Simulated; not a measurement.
# InAs: Sb on a In site, part 2 of 4

What does Sb on a In site do to the electrons of InAs (F-43m host)? The defect is relaxed in a supercell and its densities are compared with the perfect crystal's.

DFT PBE, scalar-relativistic, plane waves, PAW. Earlier steps stand in the parts before.

## Step 4: The neutral defect

The COD entry's cell or inner coordinates are ideal or old and differ from later refinements, so a difference from it is no clean test against experiment.

input.yaml

```yaml
crystal:
  lattice:
    - [0.0, 9.054, 9.054]
    - [9.054, 0.0, 9.054]
    - [9.054, 9.054, 0.0]
  atoms:
    - { symbol: Sb, position: [2.99541e-05, -0.0006985876, 0.0008210393], spin: 0.2 }
    - { symbol: In, position: [-0.0010222352, -0.0012167262, 0.3370752018] }
    - { symbol: In, position: [-0.0010863961, -0.0014080304, 0.6654156965] }
    - { symbol: In, position: [-0.0010893631, 0.3374715478, -0.0016130774] }
    - { symbol: In, position: [-0.0008326536, 0.3335787565, 0.3335955326] }
    - { symbol: In, position: [-0.001013964, 0.3364600116, 0.6657088149] }
    - { symbol: In, position: [-0.0010814149, 0.6651993511, -0.00157545] }
    - { symbol: In, position: [-0.0009713311, 0.6647392688, 0.337228413] }
    - { symbol: In, position: [9.03317e-05, 0.6664169463, 0.6663176895] }
    - { symbol: In, position: [0.3375106649, -0.0011416955, -0.0015996808] }
    - { symbol: In, position: [0.3335294101, -0.0008508987, 0.3336794004] }
    - { symbol: In, position: [0.3370555297, -0.0014160048, 0.6655636762] }
    - { symbol: In, position: [0.3337399104, 0.3337107528, -0.0010759207] }
    - { symbol: In, position: [0.3337635996, 0.3334629299, 0.3336050369] }
    - { symbol: In, position: [0.3339889621, 0.333569018, 0.6661000744] }
    - { symbol: In, position: [0.33770935, 0.6649654586, -0.0015758562] }
    - { symbol: In, position: [0.3339638235, 0.6663979169, 0.3332149136] }
    - { symbol: In, position: [0.3337551563, 0.6663902231, 0.6661716781] }
    - { symbol: In, position: [0.6650346882, -0.0011687033, -0.0015548349] }
    - { symbol: In, position: [0.6650799051, -0.0012253431, 0.3371780417] }
    - { symbol: In, position: [0.6671583704, -0.0001328872, 0.6661991759] }
    - { symbol: In, position: [0.6655435754, 0.3371084398, -0.0015655084] }
    - { symbol: In, position: [0.666452196, 0.3338801748, 0.3332394227] }
    - { symbol: In, position: [0.6664341773, 0.3336797351, 0.6661259453] }
    - { symbol: In, position: [0.667111475, 0.6667128767, -0.0007765782] }
    - { symbol: In, position: [0.6664064423, 0.6663579857, 0.3332573883] }
    - { symbol: In, position: [0.6673398314, 0.6664418563, 0.6662376479] }
    - { symbol: As, position: [0.0844440551, 0.0843407808, 0.0840667338], spin: 0.2 }
    - { symbol: As, position: [0.0842641767, 0.0843942537, 0.4158138609] }
    - { symbol: As, position: [0.0841520698, 0.0833679231, 0.748307602], spin: 0.2 }
    - { symbol: As, position: [0.0844637032, 0.4156182403, 0.084329895] }
    - { symbol: As, position: [0.0845200242, 0.415035993, 0.4159963398] }
    - { symbol: As, position: [0.084203428, 0.4167209337, 0.7493104799] }
    - { symbol: As, position: [0.0847738009, 0.7466711838, 0.084133258], spin: 0.2 }
    - { symbol: As, position: [0.0840512918, 0.7495623796, 0.4165406244] }
    - { symbol: As, position: [0.0839217163, 0.7494392123, 0.7492947219] }
    - { symbol: As, position: [0.4154554485, 0.08448907, 0.0843731559] }
    - { symbol: As, position: [0.4154090713, 0.0842620887, 0.4159430283] }
    - { symbol: As, position: [0.417432787, 0.0837352777, 0.7492206885] }
    - { symbol: As, position: [0.4159197086, 0.4154046536, 0.084312548] }
    - { symbol: As, position: [0.4168982991, 0.4168391313, 0.4164922125] }
    - { symbol: As, position: [0.4168677058, 0.4168404136, 0.7495225571] }
    - { symbol: As, position: [0.4173391886, 0.7496111925, 0.0833106484] }
    - { symbol: As, position: [0.4168306211, 0.7497474869, 0.4165712959] }
    - { symbol: As, position: [0.417505942, 0.7493729481, 0.7492831675] }
    - { symbol: As, position: [0.7472900904, 0.0840059737, 0.0841301734], spin: 0.2 }
    - { symbol: As, position: [0.7497911809, 0.08397542, 0.4164956825] }
    - { symbol: As, position: [0.7497764026, 0.0838693922, 0.749265662] }
    - { symbol: As, position: [0.7497914475, 0.4170360507, 0.0834071855] }
    - { symbol: As, position: [0.7497907554, 0.4167972933, 0.4165320694] }
    - { symbol: As, position: [0.7499184573, 0.4167482409, 0.7493422255] }
    - { symbol: As, position: [0.7497427711, 0.7496317776, 0.0833629989] }
    - { symbol: As, position: [0.7498512006, 0.7495463039, 0.4165410504] }
    - { symbol: As, position: [0.7503097223, 0.7500633078, 0.7494224135] }
magnetization:
  spin_polarized: true
basis:
  ecutwfc: 420
  fft_grid_basis: typed
kpoints:
  mp_grid: { grid: [1, 1, 1] }
hamiltonian:
  xc: pbe
  pseudopotentials: { kind: paw }
scf:
  occupations: { method: gaussian, width: 0.05 }
output:
  forces: true
  stress: false
  eigenvalues: true
  bader: true
  write_density: true
  volumetric_format: npy
  populations: true
```

The run is started by

```sh
$ dft run input.yaml --threads 8 --pin off --max-ram 16384MiB --backend cpu --events-out ev --progress --plain --runs-dir out
```

The log of the run:

```text
Warning: RAYON_NUM_THREADS=8 ignored (pool sized by the plan → 8); use --threads N
Engine: dft, aarch64-unknown-linux-gnu
[... 5 set-up lines as earlier in the session ...]
  parameter kappa = 0.804
  parameter beta = 0.06672455060314922
  exchange = pbe_x(kappa = kappa, mu = beta*pi^2/3)
  correlation = pbe_c(beta = beta)
Crystal: 54 atoms, lattice volume = 1484.402 Å³
Basis set: ecut = 420 eV, 29003 PW (Γ), exchange–correlation on 180×180×180 points (8 copies of the dense FFT grid, shifted against one another)
Bands: 456, of which v1, the nominal top of the filled ones, is band 379 counted from 1 (378 counted from 0)
Symmetry: 1 space group operations
Space group: P1 (ITA 1), of the structure as read, at distance tolerance 1.1e-4 Å
Magnetic group: BNS 1.1 (UNI 1), of the structure as read, at distance tolerance 1.1e-4 Å
k-points: 1
Non-local potential: Sb, projectors of the file, l = 0: 2, l = 1: 2, l = 2: 2, l = 3: 2
Non-local potential: In, projectors of the file, l = 0: 2, l = 1: 2, l = 2: 2, l = 3: 2
Non-local potential: As, projectors of the file, l = 0: 2, l = 1: 2, l = 2: 3, l = 3: 1
PAW form: soft (Blöchl's): semilocal exchange-correlation on the pseudo side does not see the compensation charge
PAW one-centre angular grid: Sb, 590 points (default); XC on 64 Gauss nodes
PAW one-centre angular grid: In, 590 points (default); XC on 64 Gauss nodes
PAW one-centre angular grid: As, 590 points (default); XC on 64 Gauss nodes
Initial density: superposition of atomic densities (chi_scale 0.1, normalization cell)
Starting moments: Σ|m| = 1 μB on 5 of 54 sites
Initial wavefunctions: pseudopotential atomic-orbital guess
Functional: x = pbe(κ = 0.804, μ = 0.2195149727645171), c = pbe(β = 0.06672455060314922)
SCF iter   1: F=—  HF=-283151.979368 eV  |F-HF|=—  |Δ(HF+E_count)|=         —  Δρ=1.85e-2 (↑1.85e-2 ↓1.85e-2)  dr2=3.41e1  dr2_m=2.30e-1  M=0.000 μB ∫|m|=0.107 μB  β_m=0.30  ethr=3.10e-3  ⟨swp⟩=6.0  Hψ=3546  notcnv=0  defer=38
preconditioner: auto → Resta (q_TF=auto, 2.439 Å⁻¹)  ε∞=3.5  [insulator: Δε(μ)=0.773 eV  Ē_g=13.444 eV  σ=0.050 eV  W_gap=1.00  n_scr=338 (ndim 8)  ℏωp=21.1 eV  f_vac=0.006  D(μ)=0.00/eV (n_scr^D=0)  ε∞_Penn≈3.5]
spin=Collinear: Resta preconditioning applied to the charge; magnetization (m = ρ↑ − ρ↓) channel mixes plain (no charge-response kernel on spin).
SCF iter   2: F=—  HF=-283146.017085 eV  |F-HF|=—  |Δ(HF+E_count)|=    5.96e0  Δρ=1.33e-2 (↑1.32e-2 ↓1.33e-2)  dr2=1.50e1  dr2_m=1.14e-1  M=0.000 μB ∫|m|=0.085 μB  β_m=0.30  ethr=3.10e-3  ⟨swp⟩=2.0  Hψ=1066  notcnv=0  defer=138
SCF iter   3: F=—  HF=-283142.747092 eV  |F-HF|=—  |Δ(HF+E_count)|=    3.27e0  Δρ=5.37e-3 (↑5.21e-3 ↓5.37e-3)  dr2=1.33e0  dr2_m=5.61e-2  M=0.001 μB ∫|m|=0.066 μB  β_m=0.30  ethr=1.97e-3  ⟨swp⟩=5.0  Hψ=1022  notcnv=0  defer=138
[... 5 lines left out ...]
spin-set hold released at iteration 7 (site moments contracting): the magnetisation degrees of freedom join the quasi-Newton model from the next iteration; the mixer history was flushed
[... 4 lines left out ...]
SCF iter  12: F=—  HF=-283142.827473 eV  |F-HF|=—  |Δ(HF+E_count)|=   5.19e-6  Δρ=1.88e-6 (↑1.88e-6 ↓1.55e-6)  dr2=6.84e-7  dr2_m=2.05e-9  M=-0.000 μB ∫|m|=0.000 μB  β_m=0.73  ethr=5.43e-10  ⟨swp⟩=2.0  Hψ=1532  notcnv=0  defer=138
SCF iter  13: F=—  HF=-283142.827473 eV  |F-HF|=—  |Δ(HF+E_count)|=   1.17e-7  Δρ=6.67e-7 (↑6.67e-7 ↓6.30e-7)  dr2=2.33e-8  dr2_m=1.23e-9  M=-0.000 μB ∫|m|=0.000 μB  β_m=0.81  ethr=1.32e-11  ⟨swp⟩=13.0  Hψ=5164  notcnv=0
SCF iter  14: F=-283142.827473 eV  HF=-283142.827473 eV  |F-HF|=1.11e-9  |Δ(HF+E_count)|=   1.24e-8  Δρ=2.13e-7 (↑2.13e-7 ↓1.92e-7)  dr2=2.67e-9  dr2_m=1.54e-10  M=-0.000 μB ∫|m|=0.000 μB  ethr=3.08e-12  ⟨swp⟩=3.0  Hψ=2248  notcnv=0
SCF 1 converged in 14 iterations: F = -283142.827473 eV  dr2 = 2.67e-9
WARN: the starting moments were not kept: the SCF closed with an absolute magnetisation of 5.2e-5 μB, where they sum to 1 μB in size (5 sites). That is at most 0.1 of that sum. Measured as dr2_m measures the in/out step, that magnetisation stands 2.9e-11 eV from none, at or under the dr2_threshold of 1.0e-7 eV: it is no larger than a step whose dr2_m would equal this threshold. The system may hold no moment; this SCF shows only that its start led to no more than that. To try another start: raise the starting moments (crystal.atoms[].spin, magnetization.per_species, magnetization.initial_magnetization, or on a non-collinear deck that types none of these the spinor_matrix: blocks that start its atoms; where the total moment is fixed, keep their sum and leave initial_magnetization as it is; typed ones take the place of any that the run laid by itself, positive ones on a crystal's lanthanoids without a Hubbard term where scf.initial_density.shell_occupations: [] is typed) or, if the notice of its spin-set hold's release reads "site moments contracting" or "site moments show no strong build", lengthen the hold (scf.mixing.spin_hold: { on: { confirm: 4 } }). Each may lead to a state that holds a moment. A second SCF, from the converged charge density, with the starting moments and any scf.initial_density.shell_occupations laid on it anew, would have followed, and was not run: the deck does not ask for one (magnetization.retry_lost_moments is false, the default). To let it run, set magnetization.retry_lost_moments: true and run the deck again, where that key's refused combinations let it; where memory then withholds it, that run's warning says so.
SCF converged after 14 iterations
Magnetization: -0.0000 μB (379.0000 up, 379.0000 down)
Absolute magnetization: 0.0001 μB (∫|ρ↑−ρ↓|, with the PAW one-centre terms)
Spin contamination: 0.0000 ħ² per cell (⟨S²⟩ above its minimum at these occupations)
Per-site moments (μB) at R_I (Å): [(2.88500999747021e-7, 1.0889762282906814), (2.8996247062080585e-7, 1.074759118153873), (2.874743472468918e-7, 1.074512167746883), (2.8507492131686704e-7, 1.0742945207939578), (6.4125256868715e-8, 1.0746605282973918), (2.8998592744053883e-7, 1.0741958062168362), (2.8516257752847076e-7, 1.0744829172551171), (2.88673956132572e-7, 1.0746416106766554), (8.222013694750784e-8, 1.0768337829921146), (2.8765679258825663e-7, 1.0746954380109317), (6.574240426053629e-8, 1.0749698200611633), (2.886528554378322e-7, 1.0747017340994967), (6.44520546173217e-8, 1.0748354351990164), (6.479462724298455e-8, 1.074736836357224), (6.143377186836536e-8, 1.0762946091394219), (2.8554413754213277e-7, 1.0745358696749194), (5.995631542159429e-8, 1.0762345500830572), (6.074479305376582e-8, 1.0761954835515741), (2.8640370679675833e-7, 1.0747289403574423), (2.9012439290552905e-7, 1.0749434359975156), (8.26699303708253e-8, 1.0767924379765315), (2.876993923832249e-7, 1.0743356077706263), (6.057849359857047e-8, 1.076189497407786), (6.129208392393335e-8, 1.076267557938957), (8.10625918794164e-8, 1.0767519498774982), (6.081378873747971e-8, 1.0762429708440069), (8.306926602465164e-8, 1.0768221723785403), (-3.1332481897340846e-6, 1.0897875555944205), (1.425830619902003e-7, 1.0746605282973918), (-3.093378159720415e-6, 1.0889762282906814), (1.4396204958215706e-7, 1.0750171786905567), (1.4467512509284846e-7, 1.0747864721417275), (3.0202762162357376e-7, 1.0742520114738257), (-3.1246848510416326e-6, 1.0894874924133076), (3.0016834841067043e-7, 1.0746416106766554), (2.996145572306887e-7, 1.0744829172551171), (1.414428967117711e-7, 1.0748354351990164), (1.4134872065134792e-7, 1.074736836357224), (3.009062945060867e-7, 1.0746954380109317), (1.4322164989166095e-7, 1.075007034537344), (6.939424912583419e-8, 1.0755416280035488), (6.69269140236951e-8, 1.0755557133712472), (3.012511670731899e-7, 1.0746374297505377), (6.989496874309468e-8, 1.0755567073326615), (2.996257884023654e-7, 1.0745358696749194), (-3.1380555669573e-6, 1.0899609029805502), (3.028314506867875e-7, 1.074759118153873), (3.0175507556602087e-7, 1.074512167746883), (2.9963268071527477e-7, 1.0744565007968945), (6.945900604500986e-8, 1.0754485428591638), (3.031305578884294e-7, 1.0741958062168362), (3.0275315795418695e-7, 1.0746862225935259), (3.0184187548234083e-7, 1.0747263128072009), (1.0523478134230542e-7, 1.0771725585298493)]
Free energy (F): -283142.827473 eV
Harris-Foulkes:  -283142.827473 eV  (|F-HF|=1.11e-9)
Internal energy: -283142.827456 eV  (E = F + TS)
E sigma→0 (E₀):  -283142.827465 eV
Entropy (-TS):   -0.000017 eV (-0.000 meV/atom)
Fermi energy:    8.206890 eV
--- Per-component energies (eV) ---
  E_band       = -8380.820042
  E_kinetic    = 9381.000650
  E_local      = -88744.964254  (includes V_loc(G=0)·N_el)
  E_nonlocal   = -8185.056562
  E_hartree    = 43087.081733
  E_xc         = -7885.398725
  E_vxc        = -4834.056637  (∫ρ·V_xc dr)
  E_paw        = -162188.498918  (= ΣΔE_a)
  E_vpaw       = -2171.907878  (= ΣTr[D̂ρ^β])
  E_aug_tail   = 0.000914  (compensation charges beyond the density's cutoff)
  E_ewald      = -68606.992293
  E_smearing   = -0.000017  (= −TS)
  E_closure    = -0.000000  (closes the sum)
  Σ components = -283142.827473   (vs F -283142.827473, Δ=0.00e0)
--- Forces (eV/Å), atoms counted from 1 ---
  atom   1  Sb     0.00049810    -0.00936934     0.00437170
  atom   2  In    -0.00215380    -0.00156549    -0.00634565
  atom   3  In    -0.00557495    -0.00397927    -0.00982831
  atom   4  In    -0.00101249     0.00818260    -0.00670873
  atom   5  In     0.00201906    -0.00384468     0.00070793
  atom   6  In    -0.00929288    -0.00389167     0.00394289
  atom   7  In     0.00432826    -0.00120587     0.00062451
  atom   8  In    -0.00147518    -0.00192147     0.00180498
  atom   9  In     0.01060438    -0.00984540     0.00368335
  atom  10  In    -0.00673050    -0.00158158    -0.00878070
  atom  11  In    -0.00256923     0.00031935    -0.00078302
  atom  12  In    -0.00779311     0.01228632     0.00486545
  atom  13  In     0.00142716    -0.00188340     0.00128024
  atom  14  In     0.00201268    -0.00125579     0.00362088
  atom  15  In    -0.00450331     0.00205699     0.01422540
  atom  16  In     0.00166575     0.00175237     0.00791395
  atom  17  In     0.00161555     0.00378876    -0.00131560
  atom  18  In    -0.01032450    -0.00029010     0.00220296
  atom  19  In    -0.00316372     0.00868946     0.00456266
  atom  20  In    -0.00140476     0.00579949     0.00249552
  atom  21  In    -0.00941742     0.00335918    -0.00738532
  atom  22  In     0.00007247     0.00609557    -0.00577664
  atom  23  In     0.00711629     0.00483687    -0.00527862
  atom  24  In    -0.00376693    -0.01525614    -0.00175686
  atom  25  In    -0.00229825    -0.01216641     0.00445321
  atom  26  In     0.00273270     0.00218958    -0.00512380
  atom  27  In     0.01442793    -0.00191463     0.00561452
  atom  28  As    -0.00354330    -0.00196133    -0.00292991
  atom  29  As    -0.00651994     0.00485319     0.00817455
  atom  30  As     0.01211265    -0.00152218     0.00595415
  atom  31  As    -0.00383918     0.00733056     0.00047429
  atom  32  As    -0.00147051     0.00047471     0.00136659
  atom  33  As     0.00216340     0.00216527    -0.00094362
  atom  34  As     0.01061332    -0.00417342    -0.00660926
  atom  35  As    -0.00029492     0.00291334     0.00392233
  atom  36  As    -0.00253044     0.00118746     0.00038543
  atom  37  As     0.00833072     0.00324198     0.00066916
  atom  38  As    -0.00455214    -0.00686738     0.00001644
  atom  39  As     0.00717683    -0.00263808    -0.00386860
  atom  40  As    -0.00354712     0.00087243    -0.01199246
  atom  41  As    -0.00276608    -0.00133992    -0.00353086
  atom  42  As     0.00134715     0.00482971    -0.00492677
  atom  43  As     0.00703402     0.00046370     0.00052045
  atom  44  As     0.00234232    -0.00422979     0.00397648
  atom  45  As    -0.00063629    -0.00257952    -0.00118185
  atom  46  As    -0.00015173     0.00344492     0.00364243
  atom  47  As    -0.00303791    -0.00522017     0.00126200
  atom  48  As     0.00673490     0.00293997    -0.00264297
  atom  49  As    -0.00303669     0.00203198    -0.00142758
  atom  50  As    -0.00097161     0.00140593     0.00322622
  atom  51  As     0.00182423     0.00116189    -0.00244064
  atom  52  As     0.00642824     0.00309688     0.00185774
  atom  53  As    -0.00387441    -0.00524646     0.00080477
  atom  54  As    -0.00237553     0.00397908    -0.00104547
  max |Σ_I F_I| component: 6.90e-7 eV/Å
--- Band table (eV) ---
[... 2 lines left out ...]
--- Löwdin populations: 54 sites ---
  site symbol       q [e]    m [muB]
     0     Sb     14.3874     0.0000
     1     In     12.6666     0.0000
     2     In     12.6664     0.0000
     3     In     12.6665     0.0000
     4     In     12.6410     0.0000
     5     In     12.6664     0.0000
     6     In     12.6667     0.0000
     7     In     12.6666     0.0000
     8     In     12.6526     0.0000
     9     In     12.6667     0.0000
    10     In     12.6410     0.0000
    11     In     12.6665     0.0000
    12     In     12.6409     0.0000
    13     In     12.6411     0.0000
    14     In     12.6409     0.0000
    15     In     12.6667     0.0000
    16     In     12.6412     0.0000
    17     In     12.6411     0.0000
    18     In     12.6666     0.0000
    19     In     12.6666     0.0000
    20     In     12.6525     0.0000
    21     In     12.6665     0.0000
    22     In     12.6409     0.0000
    23     In     12.6408     0.0000
    24     In     12.6528     0.0000
    25     In     12.6411     0.0000
    26     In     12.6525     0.0000
    27     As     15.2838    -0.0000
    28     As     15.3224     0.0000
    29     As     15.2835    -0.0000
    30     As     15.3227     0.0000
    31     As     15.3226     0.0000
    32     As     15.3235     0.0000
    33     As     15.2837    -0.0000
    34     As     15.3237     0.0000
    35     As     15.3236     0.0000
    36     As     15.3225     0.0000
    37     As     15.3224     0.0000
    38     As     15.3236     0.0000
    39     As     15.3227     0.0000
    40     As     15.3263     0.0000
    41     As     15.3263     0.0000
    42     As     15.3238     0.0000
    43     As     15.3263     0.0000
    44     As     15.3237     0.0000
    45     As     15.2838    -0.0000
    46     As     15.3237     0.0000
    47     As     15.3236     0.0000
    48     As     15.3236     0.0000
    49     As     15.3263     0.0000
    50     As     15.3235     0.0000
    51     As     15.3237     0.0000
    52     As     15.3237     0.0000
    53     As     15.3274     0.0000
  spilling = 0.001328 (of n_electrons = 758.000000)
--- Bader charges: 54 sites ---
  site symbol  charge [e]  shift [e]    m [muB]
     0     Sb      0.5823     0.0007     0.0000
     1     In      0.7955     0.0025     0.0000
     2     In      0.7956     0.0025     0.0000
     3     In      0.7953     0.0025     0.0000
     4     In      0.8190     0.0026     0.0000
     5     In      0.7956     0.0025     0.0000
     6     In      0.7953     0.0025     0.0000
     7     In      0.7955     0.0025     0.0000
     8     In      0.8132     0.0026     0.0000
     9     In      0.7952     0.0025     0.0000
    10     In      0.8189     0.0026     0.0000
    11     In      0.7955     0.0025     0.0000
    12     In      0.8190     0.0026     0.0000
    13     In      0.8189     0.0026     0.0000
    14     In      0.8275     0.0026     0.0000
    15     In      0.7953     0.0025     0.0000
    16     In      0.8273     0.0026     0.0000
    17     In      0.8273     0.0026     0.0000
    18     In      0.7953     0.0025     0.0000
    19     In      0.7955     0.0025     0.0000
    20     In      0.8134     0.0026     0.0000
    21     In      0.7954     0.0025     0.0000
    22     In      0.8274     0.0026     0.0000
    23     In      0.8275     0.0026     0.0000
    24     In      0.8132     0.0026     0.0000
    25     In      0.8273     0.0026     0.0000
    26     In      0.8134     0.0026     0.0000
    27     As     -0.6824     0.0014     0.0000
    28     As     -0.8105     0.0026     0.0000
    29     As     -0.6824     0.0014     0.0000
    30     As     -0.8107     0.0026     0.0000
    31     As     -0.8107     0.0026     0.0000
    32     As     -0.8234     0.0026     0.0000
    33     As     -0.6825     0.0014     0.0000
    34     As     -0.8240     0.0026     0.0000
    35     As     -0.8239     0.0026     0.0000
    36     As     -0.8106     0.0026     0.0000
    37     As     -0.8105     0.0026     0.0000
    38     As     -0.8238     0.0026     0.0000
    39     As     -0.8107     0.0026     0.0000
    40     As     -0.8283     0.0026     0.0000
    41     As     -0.8283     0.0026     0.0000
    42     As     -0.8242     0.0026     0.0000
    43     As     -0.8283     0.0026     0.0000
    44     As     -0.8239     0.0026     0.0000
    45     As     -0.6825     0.0014     0.0000
    46     As     -0.8239     0.0026     0.0000
    47     As     -0.8237     0.0026     0.0000
    48     As     -0.8238     0.0026     0.0000
    49     As     -0.8283     0.0026     0.0000
    50     As     -0.8234     0.0026     0.0000
    51     As     -0.8240     0.0026     0.0000
    52     As     -0.8239     0.0026     0.0000
    53     As     -0.8279     0.0026     0.0000
  estimated error of the sums over rays = 3.9e-4 e
```

Wall time 1.9 min (8 threads of Arm Neoverse V2, shared host); peak memory 3.8 GiB.

Density of the defect cell less that of the perfect one in a lattice plane of the grid's cell (edges 12.80 and 12.80 Å, at 0.999 of the third edge), which holds Sb and In.

Ten even steps from '0' (-0.67 e/Å³) to '9' (9.85 e/Å³):
```
000000000100000010000000
000000000000000000000000
000000000000000000000000
000000000000000000000000
000000000000000000000000
000000000000000000000000
100000000100000000000001
000000000000000000000000
000000000000000000000000
000000000000000000000000
000000000000000000000000
000000000000000000000000
100000000000000010000000
000000000000000000000000
000000000000000000000000
000000000000000000000000
000000000000000000000000
000000000000000000000000
000000000000000000000000
910000000100000100000001
```
Columns run along the first of these edges and rows up along the second, over one cell in 24 and 20 even steps from the bottom left corner. Atoms in the plane (fractional): Sb at (0.00, 0.00), In at (1.00, 0.34), In at (1.00, 0.67), In at (0.34, 1.00), In at (0.33, 0.33), In at (0.34, 0.67), In at (0.67, 1.00), In at (0.67, 0.34), In at (0.67, 0.67).

(Continued in part 3 of 4.)
